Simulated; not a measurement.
# GeCl (sextet): the correlation ladder, cc-pVDZ, part 2 of 2

Gaussian basis; cc-pVDZ, core rule «outside noble gas», up to 19 orbitals frozen.

## (9) CCSDTQ on ROHF

in.yaml reads:

```yaml
crystal:
  periodic: [false, false, false]
  atoms:
    - {symbol: Ge, position_ang: [0.000000, 0.000000, 0.000000]}
    - {symbol: Cl, position_ang: [0.000000, 0.000000, 2.178600]}
basis:
  gaussian: {orbitals: cc-pVDZ}
magnetization: {spin_polarized: false, initial_magnetization: 5}
correlation: {method: ccsdtq, electrons: outside_noble_gas}
```

On the command line:

```bash
$ dft run in.yaml --threads 2 --pin off --events-out ev --progress --plain --max-ram 24576MiB --backend cuda --devices 0, --max-vram 18GiB
```

Standard output, cut to the lines that bear on the results:

```text
Functional definition: HF
  name "HF"
  cite "Fock, Z. Phys. 61, 126 (1930) doi:10.1007/BF01340294"
  parent pbe
[...]
866 factors; integrals over basis functions are off by at most 2.5e-7 eV
[...]
mean field -68968.05844123 eV, -2534.5293994862 hartree, gradient 2.3e-6 eV, S^2 8.750000; 4 other end points of the search recorded, 0 dependent functions left out
determinant -68968.05844123 eV, -2534.5293994862 hartree, with singles and doubles -68972.65399090 eV, -2534.6982828215 hartree
determinant -68966.13505233 eV, -2534.4587162479 hartree, with singles and doubles -68970.58779581 eV, -2534.6223515525 hartree
19 core orbitals not correlated: weight in the atoms' cores, before any rotation towards them, 0.998 or more for the frozen orbitals, at most 0.002 for the correlated occupied ones
reference -68968.05844123 eV, -2534.5293994862 hartree; 8, 3 occupied and 18, 23 virtual orbitals, 866 factors
second order -3.89589070 eV of doubles, -0.09913689 eV of singles
cycle   1  -4.45082779 eV  change   -4.5e-1 eV  update   5.1e-2
[...]
cycle  14  -4.69020104 eV  change   -6.1e-7 eV  update   9.3e-7
Total energy: -68972.74864227 eV, -2534.7017611952 hartree
```

Run time: 35 s. Hardware: 1 × H100 (card shared with other runs) with 2 threads of AMD EPYC 7R13, shared host; peak host memory 0.88 GiB.

From the report: correlation -4.6902 eV; T1 0.018; largest double amplitude 0.05.

## (10) CCSDTQ on UHF

Changes to in.yaml since step 9:

```diff
@@ -7,3 +7,3 @@
   gaussian: {orbitals: cc-pVDZ}
-magnetization: {spin_polarized: false, initial_magnetization: 5}
+magnetization: {spin_polarized: true, initial_magnetization: 5}
 correlation: {method: ccsdtq, electrons: outside_noble_gas}
```

Launched as before.

Standard output, cut to the lines that bear on the results:

```text
Functional definition: HF
  name "HF"
  cite "Fock, Z. Phys. 61, 126 (1930) doi:10.1007/BF01340294"
  parent pbe
[...]
866 factors; integrals over basis functions are off by at most 2.5e-7 eV
[...]
mean field -68968.23621254 eV, -2534.5359324614 hartree, gradient 1.0e-6 eV, S^2 8.759706; 4 other end points of the search recorded, 0 dependent functions left out
determinant -68968.23621254 eV, -2534.5359324614 hartree, with singles and doubles -68972.68981699 eV, -2534.6995994060 hartree
determinant -68966.30607830 eV, -2534.4650013362 hartree, with singles and doubles -68970.63354308 eV, -2534.6240327339 hartree
19 core orbitals not correlated: weight in the atoms' cores, before any rotation towards them, 0.998 or more for the frozen orbitals, at most 0.002 for the correlated occupied ones
reference -68968.23621254 eV, -2534.5359324614 hartree; 8, 3 occupied and 18, 23 virtual orbitals, 866 factors
second order -3.82372287 eV of doubles, -0.00000000 eV of singles
cycle   1  -4.29605990 eV  change   -4.7e-1 eV  update   5.3e-2
[...]
cycle  14  -4.54477893 eV  change   -6.7e-7 eV  update   9.3e-7
Total energy: -68972.78099147 eV, -2534.7029500065 hartree
```

Wall time 28 s (1 × H100 (card shared with other runs) with 2 threads of AMD EPYC 7R13, shared host); peak host memory 0.88 GiB.

From the report: ⟨S²⟩ of the determinant 8.760 (pure sextet: 8.75); correlation -4.5448 eV; T1 0.015; largest double amplitude 0.05.

## (11) CASSCF and MRCISD+Q, 11 electrons in 8 orbitals

in.yaml reads:

```yaml
crystal:
  periodic: [false, false, false]
  atoms:
    - {symbol: Ge, position_ang: [0.000000, 0.000000, 0.000000]}
    - {symbol: Cl, position_ang: [0.000000, 0.000000, 2.178600]}
basis:
  gaussian: {orbitals: cc-pVDZ}
magnetization: {spin_polarized: false, initial_magnetization: 5}
correlation: {method: fic_mrcisd_q, electrons: outside_noble_gas, active_space: {window: {electrons: 11, orbitals: 8}, shells: [{species: Cl, l: s, shell: 3}, {species: Cl, l: p, shell: 3}, {species: Ge, l: s, shell: 4}, {species: Ge, l: p, shell: 4}]}}
```

On the command line:

```bash
$ dft run in.yaml --threads 1 --pin off --events-out ev --progress --plain --max-ram 4096MiB --backend cpu
```

Standard output, cut to the lines that bear on the results:

```text
Functional definition: HF
  name "HF"
  cite "Fock, Z. Phys. 61, 126 (1930) doi:10.1007/BF01340294"
  parent pbe
[...]
866 factors; integrals over basis functions are off by at most 2.5e-7 eV
[...]
mean field -68968.05844123 eV, -2534.5293994862 hartree, gradient 2.3e-6 eV, S^2 8.750000; 4 other end points of the search recorded, 0 dependent functions left out
reference -68968.05844123 eV, -2534.5293994862 hartree; 27, 22 occupied and 18, 23 virtual orbitals, 866 factors
state -68968.07112925 eV, -2534.5298657623 hartree
contracted CI cycle   1: correlation 0.00000000 eV, 0.0000000000 hartree, residual 1.68e1 eV
contracted CI cycle   2: correlation -4.20818054 eV, -0.1546477825 hartree, residual 2.57e0 eV
contracted CI cycle   3: correlation -4.32789480 eV, -0.1590472005 hartree, residual 4.89e-1 eV
contracted CI cycle   4: correlation -4.33227279 eV, -0.1592080884 hartree, residual 7.95e-2 eV
contracted CI cycle   5: correlation -4.33238744 eV, -0.1592123019 hartree, residual 1.46e-2 eV
contracted CI cycle   6: correlation -4.33239159 eV, -0.1592124543 hartree, residual 3.21e-3 eV
contracted CI cycle   7: correlation -4.33239182 eV, -0.1592124627 hartree, residual 7.35e-4 eV
state -68968.07112925 eV, -2534.5298657623 hartree; corrected -68972.71863605 eV, -2534.7006584872 hartree
Total energy: -68972.71863605 eV, -2534.7006584872 hartree
Checks for a lower state left out: starts, orbital_swaps
```

Run time: 2.6 s. Hardware: 1 thread of AMD EPYC 7R13, shared host.

From the report: 14 determinants; active occupations 2.00, 2.00, 2.00, 1.00, 1.00, 1.00, 1.00, 1.00.

## (12) CASSCF and NEVPT2, 11 electrons in 8 orbitals

in.yaml reads:

```yaml
crystal:
  periodic: [false, false, false]
  atoms:
    - {symbol: Ge, position_ang: [0.000000, 0.000000, 0.000000]}
    - {symbol: Cl, position_ang: [0.000000, 0.000000, 2.178600]}
basis:
  gaussian: {orbitals: cc-pVDZ}
magnetization: {spin_polarized: false, initial_magnetization: 5}
correlation: {method: sc_nevpt2, electrons: outside_noble_gas, active_space: {window: {electrons: 11, orbitals: 8}, shells: [{species: Cl, l: s, shell: 3}, {species: Cl, l: p, shell: 3}, {species: Ge, l: s, shell: 4}, {species: Ge, l: p, shell: 4}]}}
```

Launched as before.

Standard output:

```text
Functional definition: HF
  name "HF"
  cite "Fock, Z. Phys. 61, 126 (1930) doi:10.1007/BF01340294"
  parent pbe
  exchange = exact_x
  correlation = 0
866 factors; integrals over basis functions are off by at most 2.5e-7 eV
mean field evaluation 1: about -68965.3360 eV, gradient 1.6e1 eV
mean field evaluation 2: about -68965.3425 eV, gradient 1.6e1 eV
mean field evaluation 4: about -68967.9555 eV, gradient 2.4e0 eV
mean field evaluation 8: about -68968.0584 eV, gradient 1.9e-3 eV
mean field evaluation 16: about -68968.0584 eV, gradient 3.2e-4 eV
mean field evaluation 32: about -68968.0584 eV, gradient 2.3e-6 eV
mean field -68968.05844123 eV, -2534.5293994862 hartree, gradient 2.3e-6 eV, S^2 8.750000; 4 other end points of the search recorded, 0 dependent functions left out
reference -68968.05844123 eV, -2534.5293994862 hartree; 27, 22 occupied and 18, 23 virtual orbitals, 866 factors
state -68968.07112925 eV, -2534.5298657623 hartree
state -68968.07112925 eV, -2534.5298657623 hartree; corrected -68971.59386976 eV, -2534.6593240882 hartree
Total energy: -68971.59386976 eV, -2534.6593240882 hartree
Checks for a lower state left out: starts, orbital_swaps
```

Run time: 1.8 s. Hardware: 1 thread of AMD EPYC 7R13, shared host.

From the report: 14 determinants; active occupations 2.00, 2.00, 2.00, 1.00, 1.00, 1.00, 1.00, 1.00.

## (13) Natural occupations

Natural occupations of the CASSCF valence state about the gap (report; correlated orbitals 4 to 8): 1.000, 1.000, 1.000, 1.000, 1.000. The count of effectively unpaired electrons, Σ n²(2 − n)², is 5.00; a single determinant of this spin has 5.

## (14) All levels against the top one

The yardstick is UCCSDTQ, where the cluster series has nearly closed. Rows without a time come out of other runs: HF, MP2 and CCSD of CCSD(T), CCSDT of CCSDT(Q), CASSCF and MRCISD of the multireference runs. The times of RCCSD(T), UCCSD(T) include forces.

Differences are taken before rounding.

| method | energy from the lowest RHF (kJ/mol) | from UCCSDTQ (kJ/mol) | time |
| --- | --- | --- | --- |
| RHF | 0.0 | +455.7 |  |
| UHF | -17.2 | +438.5 |  |
| RMP2 | -385.5 | +70.2 |  |
| UMP2 | -386.1 | +69.6 |  |
| RCCSD | -443.4 | +12.3 |  |
| UCCSD | -446.9 | +8.8 |  |
| RCCSD(T) | -450.7 | +5.0 | 2.9 s |
| UCCSD(T) | -453.8 | +1.9 | 3.3 s |
| BCCD(T) | -450.7 | +5.0 | 2.5 s |
| RCCSDT | -451.9 | +3.8 |  |
| UCCSDT | -455.0 | +0.7 |  |
| RCCSDT(Q) | -452.5 | +3.2 | 7.5 s |
| UCCSDT(Q) | -455.6 | 0.0 | 6.5 s |
| RCCSDTQ | -452.6 | +3.1 | 35 s (GPU) |
| UCCSDTQ | -455.7 | 0 | 28 s (GPU) |
| CASSCF valence | -1.2 | +454.4 |  |
| NEVPT2 valence | -341.1 | +114.5 | 1.8 s |
| MRCISD valence | -419.3 | +36.4 |  |
| MRCISD+Q valence | -449.7 | +6.0 | 2.6 s |

Some runs used a GPU and others CPU threads alone; cost is compared among the CPU runs only.

Among the levels timed on like hardware, those that no quicker one beats, quickest first: NEVPT2 valence (1.8 s, +114.5 kJ/mol); BCCD(T) (2.5 s, +5.0 kJ/mol); RCCSD(T) (2.9 s, +5.0 kJ/mol); UCCSD(T) (3.3 s, +1.9 kJ/mol); UCCSDT(Q) (6.5 s, 0.0 kJ/mol).

Not comparable, so not listed: CISD (they don't share determinant, frozen orbitals or solution with the rows shown, or repeat one).

## (15) Summary of results

What follows sums up all 2 parts.

| quantity | value |
| --- | --- |
| UCCSDTQ below the RHF energy | -4.7228 eV |
| RMP2 from UCCSDTQ | +70.2 kJ/mol |
| UMP2 from UCCSDTQ | +69.6 kJ/mol |
| RCCSD from UCCSDTQ | +12.3 kJ/mol |
| RCCSD(T) from UCCSDTQ | +5.0 kJ/mol |
| UCCSD(T) from UCCSDTQ | +1.9 kJ/mol |
| RCCSDT(Q) from UCCSDTQ | +3.2 kJ/mol |
| UCCSDT(Q) from UCCSDTQ | 0.0 kJ/mol |
| NEVPT2 valence from UCCSDTQ | +114.5 kJ/mol |
| MRCISD+Q valence from UCCSDTQ | +6.0 kJ/mol |
| levels within 1 kcal/mol (43 meV) | UCCSD(T), RCCSDT, UCCSDT, RCCSDT(Q), UCCSDT(Q), RCCSDTQ |
| T1 diagnostic | 0.017 |
| effectively unpaired electrons | 5.00 |

**Reading.** RCCSD(T) misses by +5.0 kJ/mol, 1.1 % of the correlation energy. CCSD(T) misses by +5.0 kJ/mol on the restricted determinant and by +1.9 kJ/mol on the unrestricted one; the two need not hold the same state or core. One determinant dominates. Of the multireference levels listed MRCISD+Q valence comes nearest in total energy (+6.0 kJ/mol), which doesn't show that its space is the better one. These misses are within one basis, not against nature; the frozen cores of restricted and unrestricted runs differ, which can shift their rows.

For cost: UCCSDT(Q) gets within 0.0 kJ/mol in 6.5 s; the quickest level in the cost chart, NEVPT2 valence, takes 1.8 s and misses by 114.5 kJ/mol.
